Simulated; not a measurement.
# InAg (Pm-3m): a series of runs

The runs below take InAg through elastic constants, phonons, with PBEsol, LDA, PBE.

Program: an electronic-structure code. These are calculated values, not measurements. Logs are shortened: lines on timing, memory, paths and dates and some standing lists are left out, and cuts for length are marked.

## Step 1: Starting point

Symmetry: Pm-3m, No. 221, cubic system. The conventional cell has a = 3.465 Å, b = 3.465 Å, c = 3.465 Å, α = 90.00°, β = 90.00°, γ = 90.00°. In (site symmetry m-3m) has 8 Ag at 3.00 Å as nearest neighbours. Ag (site symmetry m-3m) is surrounded by 8 In at 3.00 Å.

The cell comes from a database or a generator and needn't be the stable form of this composition.

## Step 2: Elastic constants, PBEsol

input.yaml

```yaml
crystal:
  lattice:
    - [3.46478866, 0.0, 0.0]
    - [0.0, 3.46478866, 0.0]
    - [0.0, 0.0, 3.46478866]
  atoms:
    - { symbol: In, position: [0.5, 0.5, 0.5] }
    - { symbol: Ag, position: [0.0, 0.0, 0.0] }
hamiltonian:
  xc: pbesol
  pseudopotentials: { kind: paw }
kpoints:
  mp_grid: { grid: [6, 6, 6] }
scf:
  occupations: { method: fermi_dirac, width: 0.05 }
output:
  forces: true
  stress: true
elastic:
  mode: relaxed_ion
  stencil: two_point
```

Potentials or basis: built-in PAW.

Launch:

```sh
> dft run input.yaml --threads 2 --pin off --max-ram 5632MiB --backend cpu --events-out ev --progress --plain --runs-dir out
```

What it wrote:

```text
Warning: RAYON_NUM_THREADS=2 ignored (pool sized by the plan → 2); use --threads N
Engine: dft, x86_64-unknown-linux-gnu
Pseudopotentials: kind: paw
Pseudopotential: In, paw, valence charge 13, recommended cutoff 420 eV (normal), In.paw
Pseudopotential: Ag, paw, valence charge 19, recommended cutoff 420 eV (normal), Ag.paw
Functional definition: PBEsol
  exchange = pbesol_x
  correlation = pbesol_c
Crystal: 2 atoms, lattice volume = 41.594 Å³
Basis set: ecut = 420 eV, 799 PW (Γ), exchange–correlation on 48×48×48 points (8 copies of the dense FFT grid, shifted against one another)
Bands: 20, of which v1, the nominal top of the filled ones, is band 16 counted from 1 (15 counted from 0)
Symmetry: 48 space group operations
Space group: Pm-3m (ITA 221), of the structure as read, at distance tolerance 3.5e-5 Å
k-points: 20 of 216
Non-local potential: In, projectors of the file, l = 0: 2, l = 1: 2, l = 2: 2, l = 3: 2
Non-local potential: Ag, projectors of the file, l = 0: 3, l = 1: 2, l = 2: 2, l = 3: 1
PAW form: soft (Blöchl's): semilocal exchange-correlation on the pseudo side does not see the compensation charge
PAW frozen core: In, regenerated for the run's functional, and the local potential with it (the file was generated under x = pbe(κ = 0.804, μ = 0.2195149727645171), c = pbe(β = 0.06672455060314922))
PAW frozen core: Ag, regenerated for the run's functional, and the local potential with it (the file was generated under x = pbe(κ = 0.804, μ = 0.2195149727645171), c = pbe(β = 0.06672455060314922))
PAW one-centre angular grid: In, 590 points (default); XC on 64 Gauss nodes
PAW one-centre angular grid: Ag, 590 points (default); XC on 64 Gauss nodes
Initial density: superposition of atomic densities (neutral atoms: chi_scale 0, normalization atom), corrected by the library's trained network
Initial wavefunctions: pseudopotential atomic-orbital guess
Functional: x = pbesol(κ = 0.804, μ = 0.12345679012345678), c = pbesol(β = 0.046)
SCF iter   1: F=—  HF=-13047.606225 eV  |F-HF|=—  |Δ(HF+E_count)|=         —  Δρ=5.66e-3  dr2=9.71e-3  ethr=1.77e-3  ⟨swp⟩=6.0  Hψ=1746  notcnv=0
preconditioner: auto → Resta (q_TF=auto, 2.612 Å⁻¹)  ε∞=5.3  [insulator: Δε(μ)=0.191 eV  Ē_g=13.664 eV  σ=0.050 eV  W_gap=0.73  n_scr=18 (ndim 8)  ℏωp=28.2 eV  f_vac=0.000  D(μ)=0.86/eV (n_scr^D=6)  ε∞_Penn≈5.3]
SCF iter   2: F=—  HF=-13047.603632 eV  |F-HF|=—  |Δ(HF+E_count)|=   2.59e-3  Δρ=1.60e-3  dr2=6.22e-4  ethr=3.03e-5  ⟨swp⟩=2.6  Hψ=858  notcnv=0  defer=1
SCF iter   3: F=—  HF=-13047.603518 eV  |F-HF|=—  |Δ(HF+E_count)|=   1.15e-4  Δρ=7.32e-4  dr2=1.35e-4  ethr=1.94e-6  ⟨swp⟩=2.5  Hψ=562  notcnv=0  defer=1
SCF iter   4: F=—  HF=-13047.603489 eV  |F-HF|=—  |Δ(HF+E_count)|=   2.88e-5  Δρ=1.40e-4  dr2=9.88e-6  ethr=4.22e-7  ⟨swp⟩=2.1  Hψ=567  notcnv=0  defer=1
SCF iter   5: F=—  HF=-13047.603490 eV  |F-HF|=—  |Δ(HF+E_count)|=   1.64e-6  Δρ=3.30e-5  dr2=3.00e-7  ethr=3.09e-8  ⟨swp⟩=2.1  Hψ=497  notcnv=0  defer=1
SCF iter   6: F=—  HF=-13047.603491 eV  |F-HF|=—  |Δ(HF+E_count)|=   2.27e-7  Δρ=4.42e-6  dr2=6.37e-9  ethr=9.37e-10  ⟨swp⟩=2.6  Hψ=747  notcnv=0  defer=1
SCF iter   7: F=—  HF=-13047.603491 eV  |F-HF|=—  |Δ(HF+E_count)|=  1.20e-10  Δρ=8.59e-7  dr2=2.08e-10  ethr=1.99e-11  ⟨swp⟩=2.0  Hψ=637  notcnv=0  defer=1
SCF iter   8: F=—  HF=-13047.603491 eV  |F-HF|=—  |Δ(HF+E_count)|=  1.82e-11  Δρ=5.28e-8  dr2=8.75e-13  ethr=6.50e-13 (applied; sched 1.00e-12)  ⟨swp⟩=2.5  Hψ=658  notcnv=0  defer=1
SCF iter   9: F=-13047.603491 eV  HF=-13047.603491 eV  |F-HF|=0.00e0  |Δ(HF+E_count)|=  3.64e-12  Δρ=8.62e-9  dr2=2.09e-14  ethr=1.00e-12  ⟨swp⟩=4.2  Hψ=1332  notcnv=0
SCF 1 converged in 9 iterations: F = -13047.603491 eV  dr2 = 2.09e-14
Crystal: 2 atoms, lattice volume = 41.511 Å³
Symmetry: 16 space group operations
k-points: 40 of 216
Initial density: handed on by an earlier stage of this run
Initial wavefunctions: those handed on with the density
iter 1 solved again at ethr=8.09e-8 eV; its pass at ethr=3.10e-3 eV (dr2=2.59e-5 eV) is discarded
SCF iter   1: F=—  HF=-13047.604573 eV  |F-HF|=—  |Δ(HF+E_count)|=         —  Δρ=2.11e-4  dr2=2.51e-5  ethr=8.09e-8  ⟨swp⟩=2.1  Hψ=4217  notcnv=0  defer=1
preconditioner: auto → Resta (q_TF=auto, 2.612 Å⁻¹)  ε∞=5.2  [insulator: Δε(μ)=0.187 eV  Ē_g=13.726 eV  σ=0.050 eV  W_gap=0.72  n_scr=18 (ndim 8)  ℏωp=28.2 eV  f_vac=0.000  D(μ)=0.83/eV (n_scr^D=6)  ε∞_Penn≈5.2]
SCF iter   2: F=—  HF=-13047.604593 eV  |F-HF|=—  |Δ(HF+E_count)|=   2.03e-5  Δρ=8.30e-5  dr2=1.87e-6  ethr=7.86e-8  ⟨swp⟩=2.0  Hψ=1042  notcnv=0  defer=1
SCF iter   3: F=—  HF=-13047.604581 eV  |F-HF|=—  |Δ(HF+E_count)|=   1.23e-5  Δρ=3.89e-5  dr2=5.88e-7  ethr=5.86e-9  ⟨swp⟩=2.0  Hψ=979  notcnv=0  defer=1
SCF iter   4: F=—  HF=-13047.604581 eV  |F-HF|=—  |Δ(HF+E_count)|=   1.26e-7  Δρ=9.10e-6  dr2=2.44e-8  ethr=1.84e-9  ⟨swp⟩=2.3  Hψ=1192  notcnv=0  defer=1
SCF iter   5: F=—  HF=-13047.604581 eV  |F-HF|=—  |Δ(HF+E_count)|=   3.61e-9  Δρ=2.36e-6  dr2=1.61e-9  ethr=7.61e-11  ⟨swp⟩=2.1  Hψ=1414  notcnv=0  defer=1
SCF iter   6: F=—  HF=-13047.604581 eV  |F-HF|=—  |Δ(HF+E_count)|=  3.55e-10  Δρ=9.95e-7  dr2=2.86e-10  ethr=5.03e-12  ⟨swp⟩=2.3  Hψ=1172  notcnv=0  defer=1
SCF iter   7: F=—  HF=-13047.604581 eV  |F-HF|=—  |Δ(HF+E_count)|=  6.00e-11  Δρ=7.30e-8  dr2=2.61e-12  ethr=8.94e-13 (applied; sched 1.00e-12)  ⟨swp⟩=2.0  Hψ=1371  notcnv=0  defer=1
SCF iter   8: F=-13047.604581 eV  HF=-13047.604581 eV  |F-HF|=9.09e-12  |Δ(HF+E_count)|=    0.00e0  Δρ=1.46e-8  dr2=7.88e-14  ethr=1.00e-12  ⟨swp⟩=3.0  Hψ=3024  notcnv=0
SCF 2 converged in 8 iterations: F = -13047.604581 eV  dr2 = 7.88e-14
Crystal: 2 atoms, lattice volume = 41.677 Å³
iter 1 solved again at ethr=2.92e-11 eV; its pass at ethr=3.10e-3 eV (dr2=9.35e-9 eV) is discarded
SCF iter   1: F=—  HF=-13047.602289 eV  |F-HF|=—  |Δ(HF+E_count)|=         —  Δρ=2.11e-5  dr2=9.12e-9  ethr=2.92e-11  ⟨swp⟩=2.6  Hψ=4325  notcnv=0  defer=1
preconditioner: auto → Resta (q_TF=auto, 2.611 Å⁻¹)  ε∞=5.2  [insulator: Δε(μ)=0.195 eV  Ē_g=13.703 eV  σ=0.050 eV  W_gap=0.73  n_scr=18 (ndim 8)  ℏωp=28.2 eV  f_vac=0.000  D(μ)=0.78/eV (n_scr^D=6)  ε∞_Penn≈5.2]
SCF iter   2: F=—  HF=-13047.602305 eV  |F-HF|=—  |Δ(HF+E_count)|=   1.62e-5  Δρ=1.07e-5  dr2=2.64e-9  ethr=2.85e-11  ⟨swp⟩=2.0  Hψ=1362  notcnv=0  defer=1
SCF iter   3: F=—  HF=-13047.602305 eV  |F-HF|=—  |Δ(HF+E_count)|=   1.54e-8  Δρ=4.74e-7  dr2=9.59e-11  ethr=8.26e-12  ⟨swp⟩=1.1  Hψ=803  notcnv=0  defer=1
SCF iter   4: F=—  HF=-13047.602305 eV  |F-HF|=—  |Δ(HF+E_count)|=  2.36e-11  Δρ=3.30e-7  dr2=1.21e-11  ethr=3.00e-13 (applied; sched 1.00e-12)  ⟨swp⟩=2.0  Hψ=1056  notcnv=0  defer=1
SCF iter   5: F=—  HF=-13047.602305 eV  |F-HF|=—  |Δ(HF+E_count)|=  1.09e-11  Δρ=7.93e-8  dr2=1.37e-12  ethr=3.78e-14 (applied; sched 1.00e-12)  ⟨swp⟩=2.0  Hψ=1396  notcnv=0  defer=1
SCF iter   6: F=-13047.602305 eV  HF=-13047.602305 eV  |F-HF|=1.82e-12  |Δ(HF+E_count)|=    0.00e0  Δρ=1.82e-8  dr2=3.07e-14  ethr=1.00e-12  ⟨swp⟩=3.0  Hψ=3281  notcnv=0
SCF 3 converged in 6 iterations: F = -13047.602305 eV  dr2 = 3.07e-14
Symmetry: 8 space group operations
k-points: 52 of 216
iter 1 solved again at ethr=2.08e-8 eV; its pass at ethr=3.10e-3 eV (dr2=6.65e-6 eV) is discarded
SCF iter   1: F=—  HF=-13047.603477 eV  |F-HF|=—  |Δ(HF+E_count)|=         —  Δρ=1.01e-4  dr2=2.97e-6  ethr=2.08e-8  ⟨swp⟩=2.3  Hψ=5499  notcnv=0  defer=1
preconditioner: auto → Resta (q_TF=auto, 2.612 Å⁻¹)  ε∞=5.2  [insulator: Δε(μ)=0.177 eV  Ē_g=13.715 eV  σ=0.050 eV  W_gap=0.69  n_scr=18 (ndim 8)  ℏωp=28.2 eV  f_vac=0.000  D(μ)=0.81/eV (n_scr^D=6)  ε∞_Penn≈5.2]
SCF iter   2: F=—  HF=-13047.603491 eV  |F-HF|=—  |Δ(HF+E_count)|=   1.39e-5  Δρ=6.01e-5  dr2=1.16e-6  ethr=9.29e-9  ⟨swp⟩=1.0  Hψ=1039  notcnv=0  defer=1
SCF iter   3: F=—  HF=-13047.603491 eV  |F-HF|=—  |Δ(HF+E_count)|=   1.50e-7  Δρ=5.65e-6  dr2=1.19e-8  ethr=3.63e-9  ⟨swp⟩=1.2  Hψ=1071  notcnv=0  defer=1
SCF iter   4: F=—  HF=-13047.603491 eV  |F-HF|=—  |Δ(HF+E_count)|=   6.87e-9  Δρ=1.34e-6  dr2=4.86e-10  ethr=3.71e-11  ⟨swp⟩=2.0  Hψ=1836  notcnv=0  defer=1
SCF iter   5: F=—  HF=-13047.603491 eV  |F-HF|=—  |Δ(HF+E_count)|=  1.33e-10  Δρ=5.34e-7  dr2=7.65e-11  ethr=1.52e-12  ⟨swp⟩=2.0  Hψ=1819  notcnv=0  defer=1
SCF iter   6: F=—  HF=-13047.603491 eV  |F-HF|=—  |Δ(HF+E_count)|=  1.46e-11  Δρ=1.05e-7  dr2=2.32e-12  ethr=2.39e-13 (applied; sched 1.00e-12)  ⟨swp⟩=2.1  Hψ=1785  notcnv=0  defer=1
SCF iter   7: F=—  HF=-13047.603491 eV  |F-HF|=—  |Δ(HF+E_count)|=  3.64e-12  Δρ=3.29e-8  dr2=2.35e-13  ethr=7.24e-15 (applied; sched 1.00e-12)  ⟨swp⟩=2.1  Hψ=1581  notcnv=0  defer=1
SCF iter   8: F=-13047.603491 eV  HF=-13047.603491 eV  |F-HF|=3.64e-12  |Δ(HF+E_count)|=    0.00e0  Δρ=7.00e-9  dr2=1.09e-14  ethr=1.00e-12  ⟨swp⟩=4.0  Hψ=3256  notcnv=0
SCF 4 converged in 8 iterations: F = -13047.603491 eV  dr2 = 1.09e-14
iter 1 solved again at ethr=5.26e-11 eV; its pass at ethr=3.10e-3 eV (dr2=1.68e-8 eV) is discarded
SCF iter   1: F=—  HF=-13047.603474 eV  |F-HF|=—  |Δ(HF+E_count)|=         —  Δρ=1.65e-5  dr2=1.71e-8  ethr=5.26e-11  ⟨swp⟩=1.8  Hψ=5087  notcnv=0  defer=1
SCF iter   2: F=—  HF=-13047.603491 eV  |F-HF|=—  |Δ(HF+E_count)|=   1.66e-5  Δρ=8.57e-6  dr2=5.62e-9  ethr=5.26e-11  ⟨swp⟩=2.0  Hψ=1215  notcnv=0  defer=1
SCF iter   3: F=—  HF=-13047.603491 eV  |F-HF|=—  |Δ(HF+E_count)|=   8.09e-9  Δρ=6.55e-7  dr2=1.61e-10  ethr=1.76e-11  ⟨swp⟩=1.0  Hψ=1071  notcnv=0  defer=1
SCF iter   4: F=—  HF=-13047.603491 eV  |F-HF|=—  |Δ(HF+E_count)|=  3.64e-12  Δρ=2.72e-7  dr2=2.24e-11  ethr=5.02e-13 (applied; sched 1.00e-12)  ⟨swp⟩=2.2  Hψ=1494  notcnv=0  defer=1
SCF iter   5: F=—  HF=-13047.603491 eV  |F-HF|=—  |Δ(HF+E_count)|=  3.64e-12  Δρ=1.10e-7  dr2=3.58e-12  ethr=7.00e-14 (applied; sched 1.00e-12)  ⟨swp⟩=2.0  Hψ=1815  notcnv=0  defer=1
SCF iter   6: F=—  HF=-13047.603491 eV  |F-HF|=—  |Δ(HF+E_count)|=  3.64e-12  Δρ=2.41e-8  dr2=1.13e-13  ethr=1.12e-14 (applied; sched 1.00e-12)  ⟨swp⟩=2.0  Hψ=1815  notcnv=0  defer=1
SCF iter   7: F=-13047.603491 eV  HF=-13047.603491 eV  |F-HF|=3.64e-12  |Δ(HF+E_count)|=    0.00e0  Δρ=5.85e-9  dr2=1.28e-14  ethr=1.00e-12  ⟨swp⟩=4.0  Hψ=3161  notcnv=0
SCF 5 converged in 7 iterations: F = -13047.603491 eV  dr2 = 1.28e-14
SCF converged after 9 iterations
Free energy (F): -13047.603491 eV
Harris-Foulkes:  -13047.603491 eV  (|F-HF|=0.00e0)
Internal energy: -13047.596500 eV  (E = F + TS)
E sigma→0 (E₀):  -13047.599995 eV
Entropy (-TS):   -0.006990 eV (-3.495 meV/atom)
Fermi energy:    13.769205 eV
--- Per-component energies (eV) ---
  E_band       = -290.610852
  E_kinetic    = 769.603675
  E_local      = -3546.727518  (includes V_loc(G=0)·N_el)
  E_nonlocal   = 450.462690
  E_hartree    = 1541.346437
  E_xc         = -397.354801
  E_vxc        = -334.391425  (∫ρ·V_xc dr)
  E_paw        = -7917.448233  (= ΣΔE_a)
  E_vpaw       = -712.251464  (= ΣTr[D̂ρ^β])
  E_aug_tail   = 0.000309  (compensation charges beyond the density's cutoff)
  E_ewald      = -3948.037702
  E_core_change = 0.558642  (= ΣΔE_core)
  E_smearing   = -0.006990  (= −TS)
  E_closure    = -0.000000  (closes the sum)
  Σ components = -13047.603491   (vs F -13047.603491, Δ=0.00e0)
--- Forces (eV/Å), atoms counted from 1 ---
  atom   1  In     0.00000000    -0.00000000     0.00000000
  atom   2  Ag    -0.00000000     0.00000000     0.00000000
  max |Σ_I F_I| component: 3.84e-29 eV/Å
--- Stress (GPa, compression-positive) ---
       -2.197446      -0.000000       0.000000
       -0.000000      -2.197446       0.000000
        0.000000       0.000000      -2.197446
  P = ⅓ Tr σ = -2.1974 GPa (-21.974 kbar)
--- Band table (eV; the first three rows and the last of 20) ---
  k-point 0: bands = ["-78.6210", "-42.1213", "-42.1213", "-42.1213", "-0.9816", "-0.9816", "-0.7305", "-0.7305", "-0.7305", "4.2690", "8.4069", "8.4069", "9.2328", "9.2328", "9.2328", "16.9189", "16.9189", "16.9189", "19.8857", "22.1080"]
  k-point 1: bands = ["-78.6209", "-42.1235", "-42.1211", "-42.1211", "-0.9737", "-0.9247", "-0.7485", "-0.7485", "-0.7257", "4.6497", "8.4128", "8.4821", "9.0990", "9.0990", "9.2252", "14.4610", "17.5260", "17.5260", "20.7374", "22.1864"]
  k-point 2: bands = ["-78.6208", "-42.1278", "-42.1208", "-42.1208", "-0.9577", "-0.8115", "-0.7840", "-0.7840", "-0.7161", "5.7631", "8.4248", "8.4708", "8.8571", "8.8571", "9.2100", "11.5523", "19.1559", "19.1559", "21.3742", "22.4030"]
  k-point 19: bands = ["-78.6201", "-42.1286", "-42.1286", "-42.1286", "-0.9079", "-0.9079", "-0.9079", "-0.5901", "-0.5901", "7.9577", "7.9577", "7.9577", "9.5866", "9.5866", "12.5680", "16.0802", "16.0802", "16.0802", "16.3294", "16.3294"]
--- Elastic constants: 2 strain directions × 2 members + reference (group order 48) ---
  dense FFT box of the reference and of every strained cell: 24×24×24
  strains applied: 11, 23; error gains: componentwise 1.00 (the most a stress slope's error grows in a printed constant), spectral 1.73 (1 for all six strains in a standard setting)
  C = ∂σ_k/∂η_j (tension-positive GPa; Voigt order 11 22 33 23 13 12):
        77.914     51.481     51.481     -0.000     -0.000     -0.000
        51.481     77.914     51.481     -0.000     -0.000     -0.000
        51.481     51.481     77.914     -0.000     -0.000     -0.000
        -0.000     -0.000      0.000    -14.035     -0.000     -0.000
        -0.000     -0.000      0.000      0.000    -14.035      0.000
         0.000     -0.000     -0.000     -0.000     -0.000    -14.035
  reference stress σ⁰ (GPa):      2.197      2.197      2.197     -0.000     -0.000      0.000
  C* (energy form; C + prestress term) asymmetry max|C*_kj − C*_jk| = 4.263e-14 GPa — a small one proves nothing (zero by symmetry where the batch's group is 432, −43m or m−3m); a large one is finite-difference/SCF noise where every solve meets its electron count
  moduli (Voigt/Reuss/Hill, GPa): K = 60.29/60.29/60.29   G = -3.13/-80.11/-41.62   E = -162.19   ν = 0.948
  mechanically stable: NO (min eigenvalue of sym C = -14.04 GPa)
  strain η (Voigt 11):  stress-route row diagonal C_11 = 77.91 GPa, energy-path curvature d²(F+E_count+ΔE)/dδ²/Ω₀ = 77.84 GPa
         δ    σ_11 (GPa)             F (eV)   n_scf  n_hpsi   n_pw
    -2.000e-3       2.0424      -13047.6045808       8   15131    840   relax 0 steps, max|allowed force component| 3.16e-30 eV/Å
     2.000e-3       2.3541      -13047.6023052       6   12943    840   relax 0 steps, max|allowed force component| 3.55e-30 eV/Å
  strain η (Voigt 23):  stress-route row diagonal C_44 = -14.04 GPa, energy-path curvature d²(F+E_count+ΔE)/dδ²/Ω₀ = -15.18 GPa
         δ    σ_23 (GPa)             F (eV)   n_scf  n_hpsi   n_pw
    -2.000e-3       0.0281      -13047.6034909       8   18822    840   relax 0 steps, max|allowed force component| 2.64e-29 eV/Å
     2.000e-3      -0.0281      -13047.6034909       7   16596    840   relax 0 steps, max|allowed force component| 1.34e-29 eV/Å
```

Wall time 10 s (2 threads of Intel Xeon at 2.50GHz (Skylake/Cascade Lake), shared host); peak memory 0.39 GiB.

What came out:

```
Free energy                     : -13047.6035 eV
Pressure                        : -2.2 GPa
Band gap on the k mesh          : none (metal or under the smearing width)
Elastic constants C11, C12, C44 : 78, 51, -14 GPa
Voigt bulk modulus              : 60 GPa
```

Levels at points of the mesh, in eV from the Fermi level:
| k point | band 13 | band 14 | band 15 | band 16 | band 17 | band 18 | band 19 | band 20 |
| --- | --- | --- | --- | --- | --- | --- | --- | --- |
| (0.00, 0.00, 0.00) | -4.54 | -4.54 | -4.54 | 3.15 | 3.15 | 3.15 | 6.12 | 8.34 |
| (0.00, 0.00, -0.50) | -5.02 | -5.02 | -4.57 | -3.40 | 7.21 | 7.21 | 8.57 | 8.57 |
| (0.00, -0.50, -0.50) | -4.76 | -4.20 | -2.48 | -2.48 | -1.16 | 0.32 | 7.80 | 9.97 |
| (-0.50, -0.50, -0.50) | -4.18 | -4.18 | -1.20 | 2.31 | 2.31 | 2.31 | 2.56 | 2.56 |

Elastic tensor in Voigt notation (GPa, in the Cartesian axes of the cell as first typed):
```
 78  51  51   0   0   0
 51  78  51   0   0   0
 51  51  78   0   0   0
  0   0   0 -14   0   0
  0   0   0   0 -14   0
  0   0   0   0   0 -14
```

Caveat: the elastic tensor has a negative eigenvalue, so either the cell is unstable as it stands or the mesh is too thin; the PAW data sets come from PBE, with cores solved anew for the run's functional, which leaves a small shift of forces and pressure.

(Part 1 of 3 ends here.)
